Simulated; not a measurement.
# LaBi: elastic constants, part 3 of 4

Aim: the elastic tensor from the stress of slightly strained cells, and the moduli that follow. Runs: cell and atoms relaxed (PAW); reference run (PAW); cell relaxed at 20 GPa (PAW); at 20 GPa (PAW).

DFT PBEsol. The steps go on from the part before.

## Step 4: Cell relaxed at 20 GPa, PAW

The COD entry's cell or inner coordinates are ideal or old and differ from later refinements, so a difference from it is no clean test against experiment.

Input file input.yaml:

```yaml
crystal:
  lattice:
    - [0.0, 3.27831847492, 3.27831847492]
    - [3.27831847492, 0.0, 3.27831847492]
    - [3.27831847492, 3.27831847492, 0.0]
  atoms:
    - { symbol: La, position: [0.0, 0.0, 0.0] }
    - { symbol: Bi, position: [0.5, 0.5, 0.5] }
kpoints:
  mp_grid: { grid: [12, 12, 12] }
scf:
  occupations: { method: fermi_dirac, width: 0.08 }
hamiltonian:
  xc: pbesol
  pseudopotentials: { kind: paw }
relax:
  f_tol: 0.002
  max_steps: 80
  cell: { p_target: 20 }
output:
  forces: true
  stress: true
```

On the command line:

```console
$ dft run input.yaml --threads 1 --pin off --max-ram 2048MiB --backend cpu --events-out ev --progress --plain --runs-dir out
```

The log of the run:

```text
Engine: dft
Pseudopotentials: kind: paw
Pseudopotential: La, paw, valence charge 11, recommended cutoff 420 eV (normal), La.paw
Pseudopotential: Bi, paw, valence charge 15, recommended cutoff 420 eV (normal), Bi.paw
Functional definition: PBEsol
  exchange = pbesol_x
  correlation = pbesol_c
Crystal: 2 atoms, lattice volume = 70.467 Å³
Basis set: ecut = 420 eV, 1411 PW (Γ), exchange–correlation on 64×64×64 points (8 copies of the dense FFT grid, shifted against one another)
Bands: 17, of which v1, the nominal top of the filled ones, is band 13 counted from 1 (12 counted from 0)
Symmetry: 48 space group operations
Space group: Fm-3m (ITA 225), of the structure as read, at distance tolerance 4.1e-5 Å
k-points: 72 of 1728
Non-local potential: La, projectors of the file, l = 0: 3, l = 1: 2, l = 2: 2, l = 3: 3
Non-local potential: Bi, projectors of the file, l = 0: 2, l = 1: 2, l = 2: 2, l = 3: 2
PAW form: soft (Blöchl's): semilocal exchange-correlation on the pseudo side does not see the compensation charge
PAW frozen core: La, regenerated for the run's functional, and the local potential with it (the file was generated under x = pbe(κ = 0.804, μ = 0.2195149727645171), c = pbe(β = 0.06672455060314922))
PAW frozen core: Bi, regenerated for the run's functional, and the local potential with it (the file was generated under x = pbe(κ = 0.804, μ = 0.2195149727645171), c = pbe(β = 0.06672455060314922))
PAW one-centre angular grid: La, 590 points (default); XC on 64 Gauss nodes
PAW one-centre angular grid: Bi, 590 points (default); XC on 64 Gauss nodes
Initial density: superposition of atomic densities (neutral atoms: chi_scale 0, normalization atom), corrected by the library's trained network
Initial wavefunctions: pseudopotential atomic-orbital guess
Functional: x = pbesol(κ = 0.804, μ = 0.12345679012345678), c = pbesol(β = 0.046)
SCF iter   1: F=—  HF=-18405.406001 eV  |F-HF|=—  |Δ(HF+E_count)|=         —  Δρ=1.83e-3  dr2=3.95e-3  ethr=1.77e-3  ⟨swp⟩=4.1  Hψ=5151  notcnv=0
preconditioner: auto → Kerker (q_TF=auto, 2.311 Å⁻¹)  [metal: Δε(μ)=0.074 eV  Ē_g=16.043 eV  σ=0.080 eV  W_gap=0.23  n_scr=14 (ndim 8)  ℏωp=21.7 eV  f_vac=0.000  D(μ)=0.29/eV (n_scr^D=0)]
SCF iter   2: F=—  HF=-18405.405667 eV  |F-HF|=—  |Δ(HF+E_count)|=   3.34e-4  Δρ=1.11e-3  dr2=1.45e-3  ethr=1.52e-5  ⟨swp⟩=2.0  Hψ=3026  notcnv=0
SCF iter   3: F=—  HF=-18405.405404 eV  |F-HF|=—  |Δ(HF+E_count)|=   2.63e-4  Δρ=3.39e-4  dr2=1.44e-4  ethr=5.59e-6  ⟨swp⟩=3.0  Hψ=2225  notcnv=0
SCF iter   4: F=—  HF=-18405.405372 eV  |F-HF|=—  |Δ(HF+E_count)|=   3.23e-5  Δρ=1.17e-4  dr2=1.60e-5  ethr=5.53e-7  ⟨swp⟩=2.9  Hψ=2206  notcnv=0
SCF iter   5: F=—  HF=-18405.405369 eV  |F-HF|=—  |Δ(HF+E_count)|=   2.54e-6  Δρ=3.74e-5  dr2=1.13e-6  ethr=6.16e-8  ⟨swp⟩=2.5  Hψ=1802  notcnv=0
SCF iter   6: F=-18405.405370 eV  HF=-18405.405370 eV  |F-HF|=2.22e-8  |Δ(HF+E_count)|=   5.50e-7  Δρ=8.82e-6  dr2=6.34e-8  ethr=3.85e-10  ⟨swp⟩=3.8  Hψ=5908  notcnv=0
SCF 1 converged in 6 iterations: F = -18405.405370 eV  dr2 = 6.34e-8
relax step   1: F+E_penalty+E_count = -18405.40536969 eV  Δ(F+E_penalty+E_count) = +0.000e0 eV  max|allowed force component| = 4.076e-29 eV/Å  Δτ_max = 0.0000 Å  P = -0.001 GPa  Ω = 70.467 Å³  (6 SCF iters, dr2 threshold 1.00e-7 eV, accepted)
Crystal: 2 atoms, lattice volume = 60.655 Å³
Basis set: ecut = 420 eV, 1243 PW (Γ), exchange–correlation on 64×64×64 points (8 copies of the dense FFT grid, shifted against one another)
Initial density: handed on by an earlier stage of this run
Initial wavefunctions: those handed on with the density
iter 1 solved again at ethr=2.42e-4 eV; its pass at ethr=3.10e-3 eV (dr2=6.28e-2 eV) is discarded
SCF iter   1: F=—  HF=-18405.139625 eV  |F-HF|=—  |Δ(HF+E_count)|=         —  Δρ=6.91e-3  dr2=6.35e-2  ethr=2.42e-4  ⟨swp⟩=1.4  Hψ=10163  notcnv=0
preconditioner: auto → Kerker (q_TF=auto, 2.369 Å⁻¹)  [metal: Δε(μ)=0.061 eV  Ē_g=16.158 eV  σ=0.080 eV  W_gap=0.19  n_scr=14 (ndim 8)  ℏωp=23.4 eV  f_vac=0.000  D(μ)=0.40/eV (n_scr^D=0)]
SCF iter   2: F=—  HF=-18405.122453 eV  |F-HF|=—  |Δ(HF+E_count)|=   1.72e-2  Δρ=3.98e-3  dr2=1.91e-2  ethr=2.42e-4  ⟨swp⟩=2.2  Hψ=1825  notcnv=0
SCF iter   3: F=—  HF=-18405.114921 eV  |F-HF|=—  |Δ(HF+E_count)|=   7.53e-3  Δρ=5.94e-4  dr2=3.57e-4  ethr=7.36e-5  ⟨swp⟩=2.2  Hψ=1725  notcnv=0
SCF iter   4: F=—  HF=-18405.114849 eV  |F-HF|=—  |Δ(HF+E_count)|=   7.24e-5  Δρ=1.69e-4  dr2=2.69e-5  ethr=1.37e-6  ⟨swp⟩=2.3  Hψ=2121  notcnv=0
SCF iter   5: F=—  HF=-18405.114858 eV  |F-HF|=—  |Δ(HF+E_count)|=   9.08e-6  Δρ=4.86e-5  dr2=1.50e-6  ethr=1.04e-7  ⟨swp⟩=2.2  Hψ=1927  notcnv=0
SCF iter   6: F=-18405.114858 eV  HF=-18405.114858 eV  |F-HF|=6.16e-8  |Δ(HF+E_count)|=   3.97e-8  Δρ=1.23e-5  dr2=1.69e-7  ethr=7.69e-10  ⟨swp⟩=5.0  Hψ=5224  notcnv=0
SCF 2 converged in 6 iterations: F = -18405.114858 eV  dr2 = 1.69e-7
relax step   2: F+E_penalty+E_count = -18405.11485764 eV  Δ(F+E_penalty+E_count) = +2.905e-1 eV  max|allowed force component| = 1.735e-29 eV/Å  Δτ_max = 0.0000 Å  P = +10.849 GPa  Ω = 60.655 Å³  energy of the carried Pulay correction = +8.186e-4 eV  (6 SCF iters, dr2 threshold 2.00e-7 eV, accepted)
Crystal: 2 atoms, lattice volume = 54.303 Å³
Basis set: ecut = 420 eV, 1067 PW (Γ), exchange–correlation on 64×64×64 points (8 copies of the dense FFT grid, shifted against one another)
iter 1 solved again at ethr=1.35e-4 eV; its pass at ethr=3.10e-3 eV (dr2=3.52e-2 eV) is discarded
SCF iter   1: F=—  HF=-18404.466182 eV  |F-HF|=—  |Δ(HF+E_count)|=         —  Δρ=5.86e-3  dr2=3.81e-2  ethr=1.35e-4  ⟨swp⟩=2.1  Hψ=10106  notcnv=0
preconditioner: auto → Kerker (q_TF=auto, 2.413 Å⁻¹)  [metal: Δε(μ)=0.057 eV  Ē_g=16.505 eV  σ=0.080 eV  W_gap=0.18  n_scr=14 (ndim 8)  ℏωp=24.7 eV  f_vac=0.000  D(μ)=0.44/eV (n_scr^D=0)]
SCF iter   2: F=—  HF=-18404.455370 eV  |F-HF|=—  |Δ(HF+E_count)|=   1.08e-2  Δρ=3.40e-3  dr2=1.18e-2  ethr=1.35e-4  ⟨swp⟩=2.0  Hψ=1833  notcnv=0
SCF iter   3: F=—  HF=-18404.450298 eV  |F-HF|=—  |Δ(HF+E_count)|=   5.07e-3  Δρ=5.02e-4  dr2=2.48e-4  ethr=4.53e-5  ⟨swp⟩=2.0  Hψ=1638  notcnv=0
SCF iter   4: F=—  HF=-18404.450210 eV  |F-HF|=—  |Δ(HF+E_count)|=   8.80e-5  Δρ=1.11e-4  dr2=7.21e-6  ethr=9.53e-7  ⟨swp⟩=2.2  Hψ=2169  notcnv=0
SCF iter   5: F=—  HF=-18404.450202 eV  |F-HF|=—  |Δ(HF+E_count)|=   8.19e-6  Δρ=2.60e-5  dr2=5.29e-7  ethr=2.77e-8  ⟨swp⟩=2.0  Hψ=1982  notcnv=0
SCF iter   6: F=-18404.450202 eV  HF=-18404.450202 eV  |F-HF|=2.29e-8  |Δ(HF+E_count)|=   1.35e-8  Δρ=8.28e-6  dr2=6.38e-8  ethr=7.69e-10  ⟨swp⟩=5.0  Hψ=4810  notcnv=0
SCF 3 converged in 6 iterations: F = -18404.450202 eV  dr2 = 6.38e-8
relax step   3: F+E_penalty+E_count = -18404.45020220 eV  Δ(F+E_penalty+E_count) = +6.647e-1 eV  max|allowed force component| = 2.150e-29 eV/Å  Δτ_max = 0.0000 Å  P = +23.791 GPa  Ω = 54.303 Å³  energy of the carried Pulay correction = +1.418e-3 eV  (6 SCF iters, dr2 threshold 2.00e-7 eV, accepted)
Crystal: 2 atoms, lattice volume = 56.021 Å³
iter 1 solved again at ethr=1.26e-5 eV; its pass at ethr=3.10e-3 eV (dr2=3.28e-3 eV) is discarded
SCF iter   1: F=—  HF=-18404.683844 eV  |F-HF|=—  |Δ(HF+E_count)|=         —  Δρ=1.76e-3  dr2=3.64e-3  ethr=1.26e-5  ⟨swp⟩=1.8  Hψ=10315  notcnv=0
preconditioner: auto → Kerker (q_TF=auto, 2.401 Å⁻¹)  [metal: Δε(μ)=0.041 eV  Ē_g=16.656 eV  σ=0.080 eV  W_gap=0.13  n_scr=14 (ndim 8)  ℏωp=24.3 eV  f_vac=0.000  D(μ)=0.39/eV (n_scr^D=0)]
SCF iter   2: F=—  HF=-18404.682821 eV  |F-HF|=—  |Δ(HF+E_count)|=   1.02e-3  Δρ=1.01e-3  dr2=1.10e-3  ethr=1.26e-5  ⟨swp⟩=2.0  Hψ=1579  notcnv=0
SCF iter   3: F=—  HF=-18404.682349 eV  |F-HF|=—  |Δ(HF+E_count)|=   4.72e-4  Δρ=1.53e-4  dr2=2.49e-5  ethr=4.24e-6  ⟨swp⟩=2.0  Hψ=1769  notcnv=0
SCF iter   4: F=—  HF=-18404.682344 eV  |F-HF|=—  |Δ(HF+E_count)|=   4.71e-6  Δρ=3.22e-5  dr2=5.72e-7  ethr=9.56e-8  ⟨swp⟩=2.2  Hψ=2069  notcnv=0
SCF iter   5: F=-18404.682344 eV  HF=-18404.682344 eV  |F-HF|=8.15e-10  |Δ(HF+E_count)|=   4.40e-8  Δρ=6.28e-6  dr2=3.17e-8  ethr=7.69e-10  ⟨swp⟩=5.1  Hψ=5220  notcnv=0
SCF 4 converged in 5 iterations: F = -18404.682344 eV  dr2 = 3.17e-8
relax step   4: F+E_penalty+E_count = -18404.68234438 eV  Δ(F+E_penalty+E_count) = -2.321e-1 eV  max|allowed force component| = 1.545e-29 eV/Å  Δτ_max = 0.0000 Å  P = +19.620 GPa  Ω = 56.021 Å³  energy of the carried Pulay correction = +1.250e-3 eV  (5 SCF iters, dr2 threshold 2.00e-7 eV, accepted)
Crystal: 2 atoms, lattice volume = 55.860 Å³
iter 1 solved again at ethr=6.87e-8 eV; its pass at ethr=3.10e-3 eV (dr2=1.79e-5 eV) is discarded
SCF iter   1: F=—  HF=-18404.662491 eV  |F-HF|=—  |Δ(HF+E_count)|=         —  Δρ=1.58e-4  dr2=2.95e-5  ethr=6.87e-8  ⟨swp⟩=3.1  Hψ=9907  notcnv=0
preconditioner: auto → Kerker (q_TF=auto, 2.402 Å⁻¹)  [metal: Δε(μ)=0.034 eV  Ē_g=16.604 eV  σ=0.080 eV  W_gap=0.11  n_scr=14 (ndim 8)  ℏωp=24.3 eV  f_vac=0.000  D(μ)=0.40/eV (n_scr^D=0)]
SCF iter   2: F=—  HF=-18404.662482 eV  |F-HF|=—  |Δ(HF+E_count)|=   8.77e-6  Δρ=9.07e-5  dr2=9.01e-6  ethr=6.87e-8  ⟨swp⟩=2.0  Hψ=1527  notcnv=0
SCF iter   3: F=-18404.662478 eV  HF=-18404.662478 eV  |F-HF|=1.28e-7  |Δ(HF+E_count)|=   3.87e-6  Δρ=1.26e-5  dr2=1.62e-7  ethr=7.69e-10  ⟨swp⟩=4.4  Hψ=6173  notcnv=0
SCF 5 converged in 3 iterations: F = -18404.662478 eV  dr2 = 1.62e-7
relax step   5: F+E_penalty+E_count = -18404.66247830 eV  Δ(F+E_penalty+E_count) = +1.987e-2 eV  max|allowed force component| = 5.358e-30 eV/Å  Δτ_max = 0.0000 Å  P = +19.986 GPa  Ω = 55.860 Å³  energy of the carried Pulay correction = +1.265e-3 eV  (3 SCF iters, dr2 threshold 2.00e-7 eV, accepted)
Basis set: ecut = 420 eV, 1067 PW (Γ), exchange–correlation on 60×60×60 points (8 copies of the dense FFT grid, shifted against one another)
Initial wavefunctions: pseudopotential atomic-orbital guess (no wavefunctions were taken with the density)
iter 1 solved again at ethr=1.15e-7 eV; its pass at ethr=3.10e-3 eV (dr2=3.00e-5 eV) is discarded
SCF iter   1: F=—  HF=-18404.661163 eV  |F-HF|=—  |Δ(HF+E_count)|=         —  Δρ=1.84e-4  dr2=3.84e-6  ethr=1.15e-7  ⟨swp⟩=3.5  Hψ=9392  notcnv=0
preconditioner: auto → Kerker (q_TF=auto, 2.402 Å⁻¹)  [metal: Δε(μ)=0.034 eV  Ē_g=16.609 eV  σ=0.080 eV  W_gap=0.11  n_scr=14 (ndim 8)  ℏωp=24.3 eV  f_vac=0.000  D(μ)=0.40/eV (n_scr^D=0)]
SCF iter   2: F=—  HF=-18404.661155 eV  |F-HF|=—  |Δ(HF+E_count)|=   8.04e-6  Δρ=9.58e-5  dr2=1.02e-6  ethr=1.48e-8  ⟨swp⟩=2.2  Hψ=2058  notcnv=0
SCF iter   3: F=—  HF=-18404.661161 eV  |F-HF|=—  |Δ(HF+E_count)|=   5.76e-6  Δρ=1.02e-5  dr2=1.59e-8  ethr=3.91e-9  ⟨swp⟩=3.0  Hψ=2008  notcnv=0
SCF iter   4: F=—  HF=-18404.661161 eV  |F-HF|=—  |Δ(HF+E_count)|=   1.94e-9  Δρ=1.06e-6  dr2=4.79e-10  ethr=6.10e-11  ⟨swp⟩=2.1  Hψ=1749  notcnv=0
SCF iter   5: F=—  HF=-18404.661161 eV  |F-HF|=—  |Δ(HF+E_count)|=  2.15e-10  Δρ=2.29e-7  dr2=3.00e-11  ethr=1.84e-12  ⟨swp⟩=2.2  Hψ=2034  notcnv=0
SCF iter   6: F=-18404.661161 eV  HF=-18404.661161 eV  |F-HF|=7.28e-12  |Δ(HF+E_count)|=  3.64e-12  Δρ=5.63e-8  dr2=2.62e-12  ethr=1.00e-12  ⟨swp⟩=6.0  Hψ=6102  notcnv=0
SCF 6 converged in 6 iterations: F = -18404.661161 eV  dr2 = 2.62e-12
relax step   6: F+E_penalty+E_count = -18404.66116109 eV  Δ(F+E_penalty+E_count) = +1.317e-3 eV  max|allowed force component| = 1.279e-29 eV/Å  Δτ_max = 0.0000 Å  P = +19.985 GPa  Ω = 55.860 Å³  stress off target by 1.46e-2 GPa  SCF on the basis re-selected at this cell (its energy is not comparable with the rows above)  (6 SCF iters)
basis re-selected at this cell: Δ(F+E_penalty+E_count) = +1.317e-3 eV, ΔP = -0.001 GPa vs the last step (what re-selecting the basis moved, of the pressure what is left beyond the Pulay correction that the steps carried, after the strain that the cell walked since its last selection, with what the two solves' SCF thresholds leave and, on support functions, any second-order correction that the steps lacked; it is no measure of the basis error at this ecutwfc). The dense FFT grid was sized anew with the basis: this SCF ran on 30×30×30 points, the steps before it on 32×32×32, so part of this shift can come from that change (see relax.cell in the input reference). This SCF's stress stands 1.46e-2 GPa from its target on what of the cell is left free (relax.cell.stress_tol is 5.00e-2 GPa) and its largest allowed force component is 1.28e-29 eV/Å (relax.f_tol is 2.00e-3 eV/Å): within both
SCF converged after 6 iterations
Free energy (F): -18404.661161 eV
Harris-Foulkes:  -18404.661161 eV  (|F-HF|=7.28e-12)
Internal energy: -18404.652474 eV  (E = F + TS)
E sigma→0 (E₀):  -18404.656818 eV
Entropy (-TS):   -0.008687 eV (-4.344 meV/atom)
Fermi energy:    13.622037 eV
--- Per-component energies (eV) ---
  E_band       = -56.331525
  E_kinetic    = 507.516912
  E_local      = -1685.474481  (includes V_loc(G=0)·N_el)
  E_nonlocal   = 656.452264
  E_hartree    = 557.262258
  E_xc         = -293.100431
  E_vxc        = -297.524951  (∫ρ·V_xc dr)
  E_paw        = -15838.671892  (= ΣΔE_a)
  E_vpaw       = -351.825287  (= ΣTr[D̂ρ^β])
  E_aug_tail   = -0.000470  (compensation charges beyond the density's cutoff)
  E_ewald      = -2308.895897
  E_core_change = 0.259262  (= ΣΔE_core)
  E_smearing   = -0.008687  (= −TS)
  E_closure    = 0.000000  (closes the sum)
  Σ components = -18404.661161   (vs F -18404.661161, Δ=0.00e0)
--- Forces (eV/Å), atoms counted from 1 ---
  atom   1  La    -0.00000000     0.00000000     0.00000000
  atom   2  Bi     0.00000000    -0.00000000    -0.00000000
  max |Σ_I F_I| component: 2.49e-29 eV/Å
--- Stress (GPa, compression-positive) ---
       19.985430       0.000000      -0.000000
        0.000000      19.985430       0.000000
        0.000000       0.000000      19.985430
  P = ⅓ Tr σ = 19.9854 GPa (199.854 kbar)
--- Relaxed structure (5 steps of the walk, 5 accepted, 1 SCFs on fresh bases) ---
  F+E_penalty+E_count = -18404.66116109 eV   max|allowed force component| = 1.279e-29 eV/Å   (the final SCF, on the basis selected at the relaxed cell)
  cell:  # Å, volume = 55.8603 Å³
    - [2.1400562538161482e-33, 3.0340624731417285, 3.0340624731417285]
    - [3.0340624731417285, 1.956941321383963e-33, 3.0340624731417285]
    - [3.0340624731417285, 3.0340624731417285, 4.792834318442415e-34]
  atoms:
    - { symbol: La, position: [-1.2239061218073813e-36, 4.28367142641332e-36, 1.8358591827243948e-36] }
    - { symbol: Bi, position: [0.5, 0.5, 0.5] }
```

Run time: 18 s. Hardware: 1 thread of Intel Xeon Platinum 8488C (Sapphire Rapids), shared host; peak memory 0.47 GiB.

Relaxation path:

```
step  energy from step 1 (eV/cell)  largest force component (eV/Å)  pressure (GPa)  volume (Å³)
   1                        0.0000                          0.0000            0.00        70.47
   2                        0.2905                          0.0000           10.85        60.66
   3                        0.9552                          0.0000           23.79        54.30
   4                        0.7230                          0.0000           19.62        56.02
   5                        0.7429                          0.0000           19.99        55.86
   6                        0.7442                          0.0000           19.99        55.86
```

Step 1 is the start. Step 6 repeats the geometry before on a plane-wave basis chosen anew for that cell, so the energy can jump there without any move; the table keeps such jumps.

| input's cell | before | after | change |
| --- | --- | --- | --- |
| a (Å) | 4.636 | 4.291 | -7.5 % |
| b (Å) | 4.636 | 4.291 | -7.5 % |
| c (Å) | 4.636 | 4.291 | -7.5 % |
| volume (Å³/atom) | 35.23 | 27.93 | -20.7 % |

(Continued in part 4 of 4.)
